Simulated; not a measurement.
# C₃H₉AlS: one molecule under many settings

How do the results and run time of C₃H₉AlS respond when the settings are drawn wide?

Computed with an electronic-structure code, Gaussian basis. Level: the settings change from run to run.

## Step 1: The molecule

The geometry comes from an earlier relaxation with PBE0-D4 in a triple-zeta def2 set; it is a stationary point, not always the lowest conformer.

SMILES `C[CH](C)[AlH][SH]`, 14 atoms, charge 0, spin multiplicity 1.

Atoms are counted from 1 here; the program's logs count them from 0.

Bond lengths: C1–C2 1.532 Å, C1–H6 1.095 Å, C1–H7 1.094 Å, C1–H8 1.096 Å, C2–C3 1.525 Å, C2–Al4 1.967 Å, C2–H9 1.101 Å, C3–H10 1.097 Å, C3–H11 1.094 Å, C3–H12 1.095 Å, Al4–S5 2.189 Å, Al4–H13 1.585 Å, S5–H14 1.345 Å. Angles: C2–C1–H6 111.6°, C2–C1–H7 112.5°, C2–C1–H8 111.1°, H6–C1–H7 107.4°, H6–C1–H8 106.7°, H7–C1–H8 107.3°, C1–C2–C3 111.3°, C1–C2–Al4 110.0°, C1–C2–H9 107.3°, C3–C2–Al4 114.8°, C3–C2–H9 108.1°, Al4–C2–H9 104.8°, C2–C3–H10 111.3°, C2–C3–H11 112.3°, C2–C3–H12 111.5°, H10–C3–H11 107.3°, H10–C3–H12 106.8°, H11–C3–H12 107.4° and more.

## Step 2: r2SCAN0/6-31G

Set apart from the defaults: D3(BJ) with three-body dispersion.

The input, in.yaml:

```yaml
crystal:
  periodic: [false, false, false]
  atoms:
    - {symbol: C, position_ang: [-0.549952, -0.041506, -1.588577]}
    - {symbol: C, position_ang: [0.412345, -0.087253, -0.397994]}
    - {symbol: C, position_ang: [0.534183, 1.278450, 0.268800]}
    - {symbol: Al, position_ang: [-0.085288, -1.555177, 0.813312]}
    - {symbol: S, position_ang: [-0.503734, -1.194336, 2.930929]}
    - {symbol: H, position_ang: [-1.561241, 0.241575, -1.277898]}
    - {symbol: H, position_ang: [-0.623389, -1.003756, -2.103778]}
    - {symbol: H, position_ang: [-0.227690, 0.700447, -2.328726]}
    - {symbol: H, position_ang: [1.402690, -0.367834, -0.787472]}
    - {symbol: H, position_ang: [0.842249, 2.046443, -0.450725]}
    - {symbol: H, position_ang: [1.267575, 1.281161, 1.080008]}
    - {symbol: H, position_ang: [-0.421867, 1.605913, 0.690564]}
    - {symbol: H, position_ang: [-0.236051, -3.058814, 0.335757]}
    - {symbol: H, position_ang: [-0.262630, 0.125588, 2.844704]}
basis:
  gaussian: {orbitals: 6-31G}
hamiltonian: {xc: {name: r2SCAN0}, dispersion: d3bjatm}
output: {forces: true}
```

Run with:

```
$ dft run in.yaml --threads 4 --pin off --events-out ev --progress --plain --max-ram 10444MiB
```

Output (excerpt; [...] marks lines left out):

```text
Functional definition: r2SCAN0
  name "r2SCAN0"
  cite "Bursch, Neugebauer, Ehlert & Grimme, J. Chem. Phys. 156, 134105 (2022) doi:10.1063/5.0086040"
  cite "Furness, Kaplan, Ning, Perdew & Sun, J. Phys. Chem. Lett. 11, 8208 (2020) doi:10.1021/acs.jpclett.0c02405"
  cite "Furness, Kaplan, Ning, Perdew & Sun, J. Phys. Chem. Lett. 11, 9248 (2020) doi:10.1021/acs.jpclett.0c03077"
  parent r2scan
[...]
947 factors; integrals over basis functions are off by at most 2.7e-4 eV
[...]
mean field -20684.26677052 eV, -760.1327835169 hartree, gradient 3.1e-5 eV, S^2 0.000000; 0 other end points of the search recorded, 0 dependent functions left out
[...]
reference -20684.26677999 eV, -760.1327838651 hartree; 28, 28 occupied and 43, 43 virtual orbitals, 947 factors
Total energy: -20684.37809893 eV, -760.1368747607 hartree
Atom 0 at    -0.549952    -0.041506    -1.588577 Å, force    -0.224852    -0.026268    -0.202095 eV/Å
Atom 1 at     0.412345    -0.087253    -0.397994 Å, force     0.200462     0.032742    -0.016107 eV/Å
Atom 2 at     0.534183     1.278450     0.268800 Å, force    -0.000577     0.238501     0.126470 eV/Å
Atom 3 at    -0.085288    -1.555177     0.813312 Å, force     0.092117    -0.421019    -0.828675 eV/Å
Atom 4 at    -0.503734    -1.194336     2.930929 Å, force    -0.216981    -0.366121     0.691628 eV/Å
Atom 5 at    -1.561241     0.241575    -1.277898 Å, force     0.035901     0.004276     0.007710 eV/Å
Atom 6 at    -0.623389    -1.003756    -2.103778 Å, force     0.025002     0.029329     0.017516 eV/Å
Atom 7 at    -0.227690     0.700447    -2.328726 Å, force     0.019678    -0.020506     0.052988 eV/Å
Atom 8 at     1.402690    -0.367834    -0.787472 Å, force     0.023146     0.007560    -0.021359 eV/Å
Atom 9 at     0.842249     2.046443    -0.450725 Å, force    -0.010301    -0.046941     0.013661 eV/Å
Atom 10 at     1.267575     1.281161     1.080008 Å, force     0.005763    -0.004549    -0.024518 eV/Å
Atom 11 at    -0.421867     1.605913     0.690564 Å, force     0.001926    -0.012668    -0.023288 eV/Å
Atom 12 at    -0.236051    -3.058814     0.335757 Å, force    -0.024179    -0.145868    -0.013501 eV/Å
Atom 13 at    -0.262630     0.125588     2.844704 Å, force     0.072894     0.731530     0.219571 eV/Å
Dipole moment:     0.174738     0.350485    -0.478326 e Å
```

Wall time 2.6 s (4 threads of Arm Neoverse V1, shared host).

Largest force 0.934 eV/Å, dipole 2.97 D.

## Step 3: BLYP/6-31G*

Set apart from the defaults: D3(BJ) with three-body dispersion, relativity set to scalar, the search for lower states set to off.

in.yaml, as its differences from that of step 2:

```diff
@@ -18,4 +18,5 @@
 basis:
-  gaussian: {orbitals: 6-31G}
-hamiltonian: {xc: {name: r2SCAN0}, dispersion: d3bjatm}
+  gaussian: {orbitals: "6-31G*"}
+hamiltonian: {xc: {name: BLYP}, dispersion: d3bjatm, pseudopotentials: {relativity: scalar}}
+scf: {lower_state_search: off}
 output: {forces: true}
```

Same command.

Output (excerpt; [...] marks lines left out):

```text
Functional definition: BLYP
  name "BLYP"
  cite "Becke, Phys. Rev. A 38, 3098 (1988) doi:10.1103/PhysRevA.38.3098"
  cite "Lee, Yang & Parr, Phys. Rev. B 37, 785 (1988) doi:10.1103/PhysRevB.37.785"
[...]
1319 factors; their error is unknown
[...]
mean field -20725.89610807 eV, -761.6626334545 hartree, gradient 3.8e-6 eV, S^2 0.000000; 0 other end points of the search recorded, 0 dependent functions left out
[...]
reference -20725.89647801 eV, -761.6626470498 hartree; 28, 28 occupied and 73, 73 virtual orbitals, 1319 factors
Total energy: -20726.58832337 eV, -761.6880718978 hartree
Relativity: scalar
Atom 0 at    -0.549952    -0.041506    -1.588577 Å, force    -0.129899    -0.040071    -0.146920 eV/Å
Atom 1 at     0.412345    -0.087253    -0.397994 Å, force     0.101757    -0.210159     0.125656 eV/Å
[...]
Atom 6 at    -0.623389    -1.003756    -2.103778 Å, force    -0.030678    -0.291046    -0.181398 eV/Å
Atom 7 at    -0.227690     0.700447    -2.328726 Å, force     0.091729     0.237755    -0.249900 eV/Å
Atom 8 at     1.402690    -0.367834    -0.787472 Å, force     0.296539    -0.080079    -0.116193 eV/Å
Atom 9 at     0.842249     2.046443    -0.450725 Å, force     0.096729     0.260478    -0.216316 eV/Å
Atom 10 at     1.267575     1.281161     1.080008 Å, force     0.231270     0.018431     0.257174 eV/Å
Atom 11 at    -0.421867     1.605913     0.690564 Å, force    -0.287336     0.116155     0.132485 eV/Å
Atom 12 at    -0.236051    -3.058814     0.335757 Å, force    -0.019937    -0.140603    -0.016669 eV/Å
Atom 13 at    -0.262630     0.125588     2.844704 Å, force     0.079751     0.490609     0.017698 eV/Å
Dipole moment:     0.133077     0.301006    -0.320207 e Å
Checks for a lower state left out: stability, starts, cluster_reference, orbital_swaps, neighbouring_geometries, increment
```

It took 1.1 s on 4 threads of Arm Neoverse V1, shared host.

Largest force 0.581 eV/Å, dipole 2.21 D.

## Step 4: BLYP/pcseg-2

Set apart from the defaults: unrestricted orbitals.

in.yaml, as its differences from that of step 3:

```diff
@@ -18,5 +18,5 @@
 basis:
-  gaussian: {orbitals: "6-31G*"}
-hamiltonian: {xc: {name: BLYP}, dispersion: d3bjatm, pseudopotentials: {relativity: scalar}}
-scf: {lower_state_search: off}
+  gaussian: {orbitals: pcseg-2}
+magnetization: {spin_polarized: true, initial_magnetization: 0}
+hamiltonian: {xc: {name: BLYP}}
 output: {forces: true}
```

The command is unchanged.

Output (excerpt; [...] marks lines left out):

```text
Functional definition: BLYP
  name "BLYP"
  cite "Becke, Phys. Rev. A 38, 3098 (1988) doi:10.1103/PhysRevA.38.3098"
  cite "Lee, Yang & Parr, Phys. Rev. B 37, 785 (1988) doi:10.1103/PhysRevB.37.785"
[...]
1458 factors; their error is unknown
[...]
mean field -20691.49215703 eV, -760.3983115739 hartree, gradient 1.9e-5 eV, S^2 0.000000; 0 other end points of the search recorded, 0 dependent functions left out
[...]
reference -20691.49259184 eV, -760.3983275526 hartree; 28, 28 occupied and 256, 256 virtual orbitals, 1458 factors
Total energy: -20691.49259184 eV, -760.3983275526 hartree
Atom 0 at    -0.549952    -0.041506    -1.588577 Å, force    -0.193690    -0.028571    -0.269103 eV/Å
Atom 1 at     0.412345    -0.087253    -0.397994 Å, force     0.170359    -0.204910     0.050606 eV/Å
Atom 2 at     0.534183     1.278450     0.268800 Å, force     0.062057     0.281982     0.143198 eV/Å
[...]
Atom 4 at    -0.503734    -1.194336     2.930929 Å, force    -0.111931    -0.218241     0.330982 eV/Å
Atom 5 at    -1.561241     0.241575    -1.277898 Å, force    -0.153562     0.038721     0.015871 eV/Å
Atom 6 at    -0.623389    -1.003756    -2.103778 Å, force    -0.025740    -0.118257    -0.099225 eV/Å
Atom 7 at    -0.227690     0.700447    -2.328726 Å, force     0.030016     0.105617    -0.133919 eV/Å
Atom 8 at     1.402690    -0.367834    -0.787472 Å, force     0.145120    -0.041960    -0.052793 eV/Å
Atom 9 at     0.842249     2.046443    -0.450725 Å, force     0.051456     0.136896    -0.090615 eV/Å
Atom 10 at     1.267575     1.281161     1.080008 Å, force     0.102833     0.036822     0.108923 eV/Å
Atom 11 at    -0.421867     1.605913     0.690564 Å, force    -0.116444     0.075029     0.062412 eV/Å
Atom 12 at    -0.236051    -3.058814     0.335757 Å, force    -0.006707    -0.026557     0.001799 eV/Å
Atom 13 at    -0.262630     0.125588     2.844704 Å, force     0.033806     0.246950     0.038069 eV/Å
Dipole moment:     0.127480     0.251286    -0.289872 e Å
```

Run time: 6.5 s. Hardware: 4 threads of Arm Neoverse V1, shared host.

Largest force 0.412 eV/Å, dipole 1.94 D, ⟨S²⟩ 0.000.

## Step 5: PBE0/def2-SVP

Options: multiplicity 3, D3(BJ) dispersion, relativity set to none.

in.yaml, as its differences from that of step 4:

```diff
@@ -18,5 +18,5 @@
 basis:
-  gaussian: {orbitals: pcseg-2}
-magnetization: {spin_polarized: true, initial_magnetization: 0}
-hamiltonian: {xc: {name: BLYP}}
+  gaussian: {orbitals: def2-SVP}
+magnetization: {spin_polarized: true, initial_magnetization: 2}
+hamiltonian: {xc: {name: PBE0}, dispersion: d3bj, pseudopotentials: {relativity: none}}
 output: {forces: true}
```

Launched as before.

Output (excerpt; [...] marks lines left out):

```text
Functional definition: PBE0
  name "PBE0"
  cite "Adamo & Barone, J. Chem. Phys. 110, 6158 (1999) doi:10.1063/1.478522"
  cite "Perdew, Burke & Ernzerhof, Phys. Rev. Lett. 77, 3865 (1996) doi:10.1103/PhysRevLett.77.3865"
  parent pbe
[...]
1224 factors; integrals over basis functions are off by at most 1.5e-3 eV
[...]
mean field -20667.84998034 eV, -759.5294776055 hartree, gradient 1.7e-5 eV, S^2 2.005732; 5 other end points of the search recorded, 0 dependent functions left out
[...]
reference -20667.85001230 eV, -759.5294787803 hartree; 29, 27 occupied and 94, 96 virtual orbitals, 1224 factors
Total energy: -20668.13868719 eV, -759.5400873868 hartree
Atom 0 at    -0.549952    -0.041506    -1.588577 Å, force    -0.211872    -0.657598     0.833005 eV/Å
Atom 1 at     0.412345    -0.087253    -0.397994 Å, force     0.660215     2.823328    -2.454980 eV/Å
[...]
Atom 4 at    -0.503734    -1.194336     2.930929 Å, force     0.057714     0.315429     1.313164 eV/Å
Atom 5 at    -1.561241     0.241575    -1.277898 Å, force    -0.232297     0.060165     0.101480 eV/Å
Atom 6 at    -0.623389    -1.003756    -2.103778 Å, force     0.019009    -0.184825    -0.095831 eV/Å
Atom 7 at    -0.227690     0.700447    -2.328726 Å, force     0.377781     0.326223    -0.181542 eV/Å
Atom 8 at     1.402690    -0.367834    -0.787472 Å, force     0.186717    -0.474297     0.307336 eV/Å
Atom 9 at     0.842249     2.046443    -0.450725 Å, force     0.062687     0.048487    -0.358557 eV/Å
Atom 10 at     1.267575     1.281161     1.080008 Å, force     0.230035    -0.007212     0.131815 eV/Å
Atom 11 at    -0.421867     1.605913     0.690564 Å, force    -0.282904     0.119093     0.051764 eV/Å
Atom 12 at    -0.236051    -3.058814     0.335757 Å, force    -0.056519     0.022017    -0.318892 eV/Å
Atom 13 at    -0.262630     0.125588     2.844704 Å, force    -0.246863     0.270274     0.131038 eV/Å
Dipole moment:     0.142193     0.836715    -0.361040 e Å
```

Wall time 9 s (4 threads of Arm Neoverse V1, shared host).

Largest force 3.799 eV/Å, dipole 4.43 D, ⟨S²⟩ 2.006.

[end of part 1 of 2]
